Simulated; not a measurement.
# W: a two-dimensional strain map, part 2 of 4

This session takes W and sets out to map the energy over biaxial and axial strain.

DFT PBEsol, scalar-relativistic, plane waves, PAW. Earlier steps stand in the parts before.

### 13 Point p = 0.030, q = -0.030

File input.yaml:

```yaml
crystal:
  lattice:
    - [0.0, 2.0909, 1.9691]
    - [2.0909, 0.0, 1.9691]
    - [2.0909, 2.0909, 0.0]
  atoms:
    - { symbol: W, position: [0.0, 0.0, 0.0] }
basis:
  ecutwfc: 420
kpoints:
  mp_grid: { grid: [20, 20, 20] }
hamiltonian:
  xc: pbesol
scf:
  occupations: { method: gaussian, width: 0.15 }
output:
  forces: true
  stress: true
  eigenvalues: true
```

Run with:

```console
$ dft run input.yaml --threads 1 --pin off --max-ram 2560MiB --backend cpu --events-out ev --progress --plain --runs-dir out
```

Log, cut to the lines that bear on the results:

```text
[...]
SCF converged after 6 iterations
Free energy (F): -10256.034592 eV
[...]
E sigma→0 (E₀):  -10256.028274 eV
Entropy (-TS):   -0.012635 eV (-12.635 meV/atom)
Fermi energy:    20.064595 eV
[...]
--- Forces (eV/Å), atoms counted from 1 ---
  atom   1  W      0.00000000     0.00000000     0.00000000
[...]
--- Stress (GPa, compression-positive) ---
      -14.209623       0.000000       0.000000
        0.000000     -14.209623       0.000000
        0.000000       0.000000     -30.270363
  P = ⅓ Tr σ = -19.5632 GPa (-195.632 kbar)
--- Band table (eV; the first three rows and the last of 641) ---
  k-point 0: bands = ["-53.7007", "-17.4247", "-17.4247", "-17.3936", "11.2287", "19.2384", "19.2384", "19.9616", "21.8124", "22.8318", "32.7745"]
[...]
```

Wall time 5.7 s (1 thread of Arm Neoverse V2, shared host); peak memory 0.39 GiB.

### 14 Changing settings: hubbard.sites [{species: W, l: d, u_eff: 1.0}], hubbard.double_counting fll

Changes to input.yaml since step 13:

```diff
@@ -13,2 +13,3 @@
   xc: pbesol
+  hubbard: { sites: [{ species: W, l: d, u_eff: 1.0 }], double_counting: fll }
 scf:
@@ -17,3 +18,3 @@
   forces: true
+  eigenvalues: true
   stress: true
-  eigenvalues: true
```

Run with:

```console
$ dft run input.yaml --threads 1 --pin off --max-ram 2560MiB --backend cpu --events-out ev --progress --plain --runs-dir out
```

Log:

```text
Warning: RAYON_NUM_THREADS=1 ignored (pool sized by the plan → 1); use --threads N
W: projections on atomic orbitals take those of the free atom [Kr 4d10 4f14] 5s2 5p6 5d4 6s2, of charge +0.00 (hamiltonian.pseudopotentials.projection_atoms); the dataset's partial waves leave at most 6.5e-5 of an orbital's norm unspanned inside its sphere
Engine: dft, aarch64-unknown-linux-gnu
[... 3 set-up lines as earlier in the session ...]
  exchange = pbesol_x
  correlation = pbesol_c
Crystal: 1 atoms, lattice volume = 17.217 Å³
Basis set: ecut = 420 eV, 331 PW (Γ), exchange–correlation on 40×40×40 points (8 copies of the dense FFT grid, shifted against one another)
Bands: 11, of which v1, the nominal top of the filled ones, is band 7 counted from 1 (6 counted from 0)
Symmetry: 16 space group operations
Space group: I4/mmm (ITA 139), of the structure as read, at distance tolerance 2.6e-5 Å
k-points: 641 of 8000
Non-local potential: W, projectors of the file, l = 0: 3, l = 1: 2, l = 2: 2, l = 3: 1
PAW form: soft (Blöchl's): semilocal exchange-correlation on the pseudo side does not see the compensation charge
PAW frozen core: W, regenerated for the run's functional, and the local potential with it (the file was generated under x = pbe(κ = 0.804, μ = 0.2195149727645171), c = pbe(β = 0.06672455060314922))
PAW one-centre angular grid: W, 590 points (default); XC on 64 Gauss nodes
Initial density: superposition of atomic densities (chi_scale 0.1, normalization cell)
Initial wavefunctions: pseudopotential atomic-orbital guess
Functional: x = pbesol(κ = 0.804, μ = 0.12345679012345678), c = pbesol(β = 0.046)
SCF iter   1: F=—  HF=-10254.975542 eV  |F-HF|=—  |Δ(HF+E_count)|=         —  Δρ=6.12e-2  dr2=6.08e-1  ethr=3.10e-3  ⟨swp⟩=5.1  Hψ=37850  notcnv=0
preconditioner: auto → none  [metal: Δε(μ)=0.006 eV  Ē_g=8.313 eV  σ=0.150 eV  W_gap=0.02  n_scr=0 (ndim 8)  ℏωp=21.9 eV  f_vac=0.000  D(μ)=1.04/eV (n_scr^D=14)]
SCF iter   2: F=—  HF=-10254.788936 eV  |F-HF|=—  |Δ(HF+E_count)|=   1.87e-1  Δρ=2.04e-2  dr2=3.09e-2  ethr=3.10e-3  ⟨swp⟩=2.9  Hψ=18262  notcnv=0  defer=31
SCF iter   3: F=—  HF=-10254.800538 eV  |F-HF|=—  |Δ(HF+E_count)|=   1.16e-2  Δρ=6.49e-3  dr2=2.60e-3  ethr=2.21e-4  ⟨swp⟩=1.0  Hψ=7027  notcnv=0  defer=31
SCF iter   4: F=—  HF=-10254.803015 eV  |F-HF|=—  |Δ(HF+E_count)|=   2.48e-3  Δρ=4.23e-4  dr2=1.04e-5  ethr=1.85e-5  ⟨swp⟩=1.8  Hψ=9429  notcnv=0  defer=31
SCF iter   5: F=—  HF=-10254.803019 eV  |F-HF|=—  |Δ(HF+E_count)|=   4.04e-6  Δρ=2.55e-5  dr2=6.34e-8  ethr=7.14e-10  ⟨swp⟩=4.8  Hψ=38404  notcnv=0
SCF iter   6: F=-10254.803019 eV  HF=-10254.803019 eV  |F-HF|=3.00e-10  |Δ(HF+E_count)|=   5.67e-9  Δρ=4.67e-6  dr2=1.72e-9  ethr=4.53e-10  ⟨swp⟩=2.0  Hψ=25027  notcnv=0
SCF 1 converged in 6 iterations: F = -10254.803019 eV  dr2 = 1.72e-9
SCF converged after 6 iterations
Free energy (F): -10254.803019 eV
Harris-Foulkes:  -10254.803019 eV  (|F-HF|=3.00e-10)
Internal energy: -10254.790603 eV  (E = F + TS)
E sigma→0 (E₀):  -10254.796811 eV
Entropy (-TS):   -0.012416 eV (-12.416 meV/atom)
Fermi energy:    20.070507 eV
--- Per-component energies (eV) ---
  E_band       = -110.232976
  E_kinetic    = 446.663757
  E_local      = -659.672564  (includes V_loc(G=0)·N_el)
  E_nonlocal   = 3.047010
  E_hartree    = 231.637254
  E_xc         = -263.749231
  E_vxc        = -236.725595  (∫ρ·V_xc dr)
  E_hubbard    = 1.229890  (on-site DFT+U / exact-exchange correction)
  E_vhub       = -0.023192  (the Hubbard potential's part of the band-sum identity)
  E_paw        = -8435.781956  (= ΣΔE_a)
  E_vpaw       = -126.797351  (= ΣTr[D̂ρ^β])
  E_aug_tail   = -0.000060  (compensation charges beyond the density's cutoff)
  E_ewald      = -1578.386495
  E_core_change = 0.221792  (= ΣΔE_core)
  E_smearing   = -0.012416  (= −TS)
  E_closure    = 0.000000  (closes the sum)
  Σ components = -10254.803019   (vs F -10254.803019, Δ=0.00e0)
--- Forces (eV/Å), atoms counted from 1 ---
  atom   1  W      0.00000000     0.00000000    -0.00000000
  max |Σ_I F_I| component: 3.70e-32 eV/Å
--- Stress (GPa, compression-positive) ---
      -13.631508       0.000000       0.000000
        0.000000     -13.631508       0.000000
        0.000000       0.000000     -30.907402
  P = ⅓ Tr σ = -19.3901 GPa (-193.901 kbar)
--- Band table (eV; the first three rows and the last of 641) ---
  k-point 0: bands = ["-53.7017", "-17.4268", "-17.4268", "-17.3920", "11.2289", "19.1768", "19.1768", "19.9627", "21.8533", "22.9302", "32.7787"]
  k-point 1: bands = ["-53.6996", "-17.4464", "-17.4311", "-17.4003", "11.3335", "19.1476", "19.2248", "19.9602", "21.8224", "22.8756", "32.9862"]
  k-point 2: bands = ["-53.6935", "-17.5155", "-17.4437", "-17.4114", "11.6387", "19.0275", "19.3492", "20.0000", "21.7588", "22.7364", "33.5581"]
  k-point 640: bands = ["-53.5721", "-18.3182", "-17.8489", "-17.8489", "14.9485", "15.6443", "23.5892", "24.6445", "25.3232", "25.3232", "30.6857"]
Occupation matrices written to <dir>
```

Wall time 12 s (1 thread of Arm Neoverse V2, shared host); peak memory 0.41 GiB.

| run | ending | energy change | pressure (GPa) | gap (eV) | force (eV/Å) | cycles | time |
| --- | --- | --- | --- | --- | --- | --- | --- |
| step 13 | converged | 0 | -19.6 | 0.00 | 0.00 | 6 | 5.7 s |
| variant | converged | +1.23 eV/atom (U changed: no physical gain or loss) | -19.4 | 0.00 | 0.00 | 6 | 12 s |

Changing the Hubbard U moves the energy by +1.23 eV/atom. The U term adds an energy of its own, so the shift says nothing about which run is better. Cost: 12 s against 5.7 s.

### 15 Point p = 0.030, q = 0.000

Changes to input.yaml since step 13:

```diff
@@ -2,4 +2,4 @@
   lattice:
-    - [0.0, 2.0909, 1.9691]
-    - [2.0909, 0.0, 1.9691]
+    - [0.0, 2.0909, 2.03]
+    - [2.0909, 0.0, 2.03]
     - [2.0909, 2.0909, 0.0]
```

Run with:

```console
$ dft run input.yaml --threads 1 --pin off --max-ram 2560MiB --backend cpu --events-out ev --progress --plain --runs-dir out
```

Log, cut to the lines that bear on the results:

```text
[...]
SCF converged after 6 iterations
Free energy (F): -10255.931596 eV
[...]
E sigma→0 (E₀):  -10255.924180 eV
Entropy (-TS):   -0.014832 eV (-14.832 meV/atom)
Fermi energy:    19.290142 eV
[...]
--- Forces (eV/Å), atoms counted from 1 ---
  atom   1  W      0.00000000     0.00000000     0.00000000
[...]
--- Stress (GPa, compression-positive) ---
      -22.639567       0.000000       0.000000
        0.000000     -22.639567       0.000000
        0.000000       0.000000     -31.381619
  P = ⅓ Tr σ = -25.5536 GPa (-255.536 kbar)
--- Band table (eV; the first three rows and the last of 641) ---
  k-point 0: bands = ["-54.4595", "-18.2121", "-18.2121", "-18.1920", "10.6866", "18.6740", "18.6740", "19.0215", "21.3057", "21.8064", "31.9838"]
[...]
```

It took 5.5 s on 1 thread of Arm Neoverse V2, shared host; peak memory 0.39 GiB.

### 16 Point p = 0.030, q = 0.030

Changes to input.yaml since step 15:

```diff
@@ -2,4 +2,4 @@
   lattice:
-    - [0.0, 2.0909, 2.03]
-    - [2.0909, 0.0, 2.03]
+    - [0.0, 2.0909, 2.0909]
+    - [2.0909, 0.0, 2.0909]
     - [2.0909, 2.0909, 0.0]
```

Run with:

```console
$ dft run input.yaml --threads 1 --pin off --max-ram 2560MiB --backend cpu --events-out ev --progress --plain --runs-dir out
```

Log, cut to the lines that bear on the results:

```text
[...]
SCF converged after 6 iterations
Free energy (F): -10255.828225 eV
[...]
E sigma→0 (E₀):  -10255.819566 eV
Entropy (-TS):   -0.017317 eV (-17.317 meV/atom)
Fermi energy:    18.604070 eV
[...]
--- Forces (eV/Å), atoms counted from 1 ---
  atom   1  W     -0.00000000    -0.00000000    -0.00000000
[...]
--- Stress (GPa, compression-positive) ---
      -30.682632       0.000000       0.000000
        0.000000     -30.682632       0.000000
        0.000000       0.000000     -30.682632
  P = ⅓ Tr σ = -30.6826 GPa (-306.826 kbar)
--- Band table (eV; the first three rows and the last of 256) ---
  k-point 0: bands = ["-55.1840", "-18.9570", "-18.9570", "-18.9570", "10.1796", "18.1477", "18.1477", "18.1477", "20.8096", "20.8096", "31.2595"]
[...]
```

Wall time 2.6 s (1 thread of Arm Neoverse V2, shared host); peak memory 0.32 GiB.

### 17 Point p = -0.030, q = -0.015

Changes to input.yaml since step 16:

```diff
@@ -2,5 +2,5 @@
   lattice:
-    - [0.0, 2.0909, 2.0909]
-    - [2.0909, 0.0, 2.0909]
-    - [2.0909, 2.0909, 0.0]
+    - [0.0, 1.9691, 1.99955]
+    - [1.9691, 0.0, 1.99955]
+    - [1.9691, 1.9691, 0.0]
   atoms:
```

Run with:

```console
$ dft run input.yaml --threads 1 --pin off --max-ram 2560MiB --backend cpu --events-out ev --progress --plain --runs-dir out
```

Log, cut to the lines that bear on the results:

```text
[...]
SCF converged after 6 iterations
Free energy (F): -10256.064991 eV
[...]
E sigma→0 (E₀):  -10256.058114 eV
Entropy (-TS):   -0.013754 eV (-13.754 meV/atom)
Fermi energy:    22.539370 eV
[...]
--- Forces (eV/Å), atoms counted from 1 ---
  atom   1  W      0.00000000     0.00000000    -0.00000000
[...]
--- Stress (GPa, compression-positive) ---
        7.768045       0.000000      -0.000000
        0.000000       7.768045      -0.000000
       -0.000000      -0.000000      12.746562
  P = ⅓ Tr σ = 9.4276 GPa (94.276 kbar)
--- Band table (eV; the first three rows and the last of 641) ---
  k-point 0: bands = ["-50.9199", "-14.5079", "-14.4928", "-14.4928", "13.2479", "21.7494", "21.9647", "21.9647", "25.1064", "25.4374", "35.4226"]
[...]
```

It took 5.2 s on 1 thread of Arm Neoverse V2, shared host; peak memory 0.38 GiB.

### 18 Variant: basis.precision f64, mp_grid.grid [30, 30, 30], occupations.method cold, occupations.width 0.05, eigensolver.kind davidson

File input.yaml:

```yaml
crystal:
  lattice:
    - [0.0, 1.9691, 1.99955]
    - [1.9691, 0.0, 1.99955]
    - [1.9691, 1.9691, 0.0]
  atoms:
    - { symbol: W, position: [0.0, 0.0, 0.0] }
basis:
  ecutwfc: 420
  precision: f64
kpoints:
  mp_grid: { grid: [30, 30, 30] }
hamiltonian:
  xc: pbesol
scf:
  occupations: { method: cold, width: 0.05 }
  eigensolver: { kind: davidson }
output:
  forces: true
  eigenvalues: true
  stress: true
```

Run with:

```console
$ dft run input.yaml --threads 1 --pin off --max-ram 2560MiB --backend cpu --events-out ev --progress --plain --runs-dir out
```

Log, cut to the lines that bear on the results:

```text
Warning: RAYON_NUM_THREADS=1 ignored (pool sized by the plan → 1); use --threads N
[...]
[... 3 set-up lines as earlier in the session ...]
[...]
Crystal: 1 atoms, lattice volume = 15.506 Å³
Basis set: ecut = 420 eV, 315 PW (Γ), exchange–correlation on 40×40×40 points (8 copies of the dense FFT grid, shifted against one another)
[...]
--- Forces (eV/Å), atoms counted from 1 ---
  atom   1  W      0.00000000     0.00000000    -0.00000000
[...]
--- Stress (GPa, compression-positive) ---
        7.721775       0.000000      -0.000000
        0.000000       7.721775      -0.000000
       -0.000000      -0.000000      12.381773
  P = ⅓ Tr σ = 9.2751 GPa (92.751 kbar)
--- Band table (eV; the first three rows and the last of 1992) ---
  k-point 0: bands = ["-50.9196", "-14.5078", "-14.4923", "-14.4923", "13.2479", "21.7500", "21.9648", "21.9648", "25.1066", "25.4379", "35.4226"]
[...]
```

Run time: 20 s. Hardware: 1 thread of Arm Neoverse V2, shared host; peak memory 0.51 GiB.

| run | ending | energy change | pressure (GPa) | gap (eV) | force (eV/Å) | cycles | time |
| --- | --- | --- | --- | --- | --- | --- | --- |
| step 17 | converged | 0 | 9.4 | 0.00 | 0.00 | 6 | 5.2 s |
| variant | converged | -1.2 meV/atom (σ→0) | 9.3 | 0.00 | 0.00 | 4 | 20 s |

Changing the arithmetic precision, k-point mesh, smearing and solver moves the energy by -1.2 meV/atom (σ→0 values). More than one kind of setting changed, and this run alone doesn't tell their shares apart. Cost: 4 SCF cycles against 6, 20 s against 5.2 s.

### 19 Point p = -0.030, q = 0.015

Changes to input.yaml since step 17:

```diff
@@ -2,4 +2,4 @@
   lattice:
-    - [0.0, 1.9691, 1.99955]
-    - [1.9691, 0.0, 1.99955]
+    - [0.0, 1.9691, 2.06045]
+    - [1.9691, 0.0, 2.06045]
     - [1.9691, 1.9691, 0.0]
```

Run with:

```console
$ dft run input.yaml --threads 1 --pin off --max-ram 2560MiB --backend cpu --events-out ev --progress --plain --runs-dir out
```

Log, cut to the lines that bear on the results:

```text
[...]
SCF converged after 6 iterations
Free energy (F): -10256.095058 eV
[...]
E sigma→0 (E₀):  -10256.088428 eV
Entropy (-TS):   -0.013259 eV (-13.259 meV/atom)
Fermi energy:    21.834783 eV
[...]
--- Forces (eV/Å), atoms counted from 1 ---
  atom   1  W     -0.00000000     0.00000000    -0.00000000
[...]
--- Stress (GPa, compression-positive) ---
       -3.616428       0.000000       0.000000
        0.000000      -3.616428       0.000000
        0.000000       0.000000       7.095532
  P = ⅓ Tr σ = -0.0458 GPa (-0.458 kbar)
--- Band table (eV; the first three rows and the last of 641) ---
  k-point 0: bands = ["-51.7426", "-15.3943", "-15.3492", "-15.3492", "12.6431", "20.7662", "21.3965", "21.3965", "23.9101", "24.8711", "34.6566"]
[...]
```

Wall time 5.1 s (1 thread of Arm Neoverse V2, shared host); peak memory 0.38 GiB.

### 20 At p = -0.015, q = -0.030

Changes to input.yaml since step 19:

```diff
@@ -2,5 +2,5 @@
   lattice:
-    - [0.0, 1.9691, 2.06045]
-    - [1.9691, 0.0, 2.06045]
-    - [1.9691, 1.9691, 0.0]
+    - [0.0, 1.99955, 1.9691]
+    - [1.99955, 0.0, 1.9691]
+    - [1.99955, 1.99955, 0.0]
   atoms:
```

Run with:

```console
$ dft run input.yaml --threads 1 --pin off --max-ram 2560MiB --backend cpu --events-out ev --progress --plain --runs-dir out
```

Log, cut to the lines that bear on the results:

```text
[...]
SCF converged after 6 iterations
Free energy (F): -10256.075520 eV
[...]
E sigma→0 (E₀):  -10256.068545 eV
Entropy (-TS):   -0.013951 eV (-13.951 meV/atom)
Fermi energy:    22.148177 eV
[...]
--- Forces (eV/Å), atoms counted from 1 ---
  atom   1  W      0.00000000     0.00000000     0.00000000
[...]
--- Stress (GPa, compression-positive) ---
        6.277100       0.000000       0.000000
        0.000000       6.277100       0.000000
        0.000000       0.000000       0.726699
  P = ⅓ Tr σ = 4.4270 GPa (44.270 kbar)
--- Band table (eV; the first three rows and the last of 641) ---
  k-point 0: bands = ["-51.3389", "-14.9452", "-14.9452", "-14.9320", "12.9353", "21.4545", "21.4545", "21.6621", "24.6723", "24.9860", "35.0139"]
[...]
```

Run time: 5.2 s. Hardware: 1 thread of Arm Neoverse V2, shared host; peak memory 0.38 GiB.

### 21 Variant: hubbard.sites [{species: W, l: d, u_eff: 1.0}], hubbard.double_counting fll, dispersion d3bj

Changes to input.yaml since step 20:

```diff
@@ -13,2 +13,4 @@
   xc: pbesol
+  hubbard: { sites: [{ species: W, l: d, u_eff: 1.0 }], double_counting: fll }
+  dispersion: d3bj
 scf:
@@ -17,3 +19,3 @@
   forces: true
+  eigenvalues: true
   stress: true
-  eigenvalues: true
```

Run with:

```console
$ dft run input.yaml --threads 1 --pin off --max-ram 2560MiB --backend cpu --events-out ev --progress --plain --runs-dir out
```

Log, cut to the lines that bear on the results:

```text
Warning: RAYON_NUM_THREADS=1 ignored (pool sized by the plan → 1); use --threads N
W: projections on atomic orbitals take those of the free atom [Kr 4d10 4f14] 5s2 5p6 5d4 6s2, of charge +0.00 (hamiltonian.pseudopotentials.projection_atoms); the dataset's partial waves leave at most 6.5e-5 of an orbital's norm unspanned inside its sphere
[...]
[... 2 set-up lines as earlier in the session ...]
[...]
--- Forces (eV/Å), atoms counted from 1 ---
  atom   1  W      0.00000000     0.00000000     0.00000000
[...]
--- Stress (GPa, compression-positive) ---
       -1.205593       0.000000       0.000000
        0.000000      -1.205593       0.000000
        0.000000       0.000000      -7.147737
  P = ⅓ Tr σ = -3.1863 GPa (-31.863 kbar)
--- Band table (eV; the first three rows and the last of 641) ---
  k-point 0: bands = ["-51.3370", "-14.9438", "-14.9438", "-14.9296", "12.9354", "21.4020", "21.4020", "21.6262", "24.7291", "25.0565", "35.0182"]
[...]
Occupation matrices written to <dir>
```

Run time: 12 s. Hardware: 1 thread of Arm Neoverse V2, shared host; peak memory 0.41 GiB.

| run | ending | energy change | pressure (GPa) | gap (eV) | force (eV/Å) | cycles | time |
| --- | --- | --- | --- | --- | --- | --- | --- |
| step 20 | converged | 0 | 4.4 | 0.00 | 0.00 | 6 | 5.2 s |
| variant | converged | +486.5 meV/atom (U changed: no physical gain or loss) (offset of the dispersion model) | -3.2 | 0.00 | 0.00 | 6 | 12 s |

Changing the Hubbard U and dispersion term moves the energy by +486.5 meV/atom, and the pressure goes from 4.4 to -3.2 GPa. The U term adds an energy of its own, so the shift says nothing about which run is better. Cost: 12 s against 5.2 s.

(Continued in part 3 of 4.)
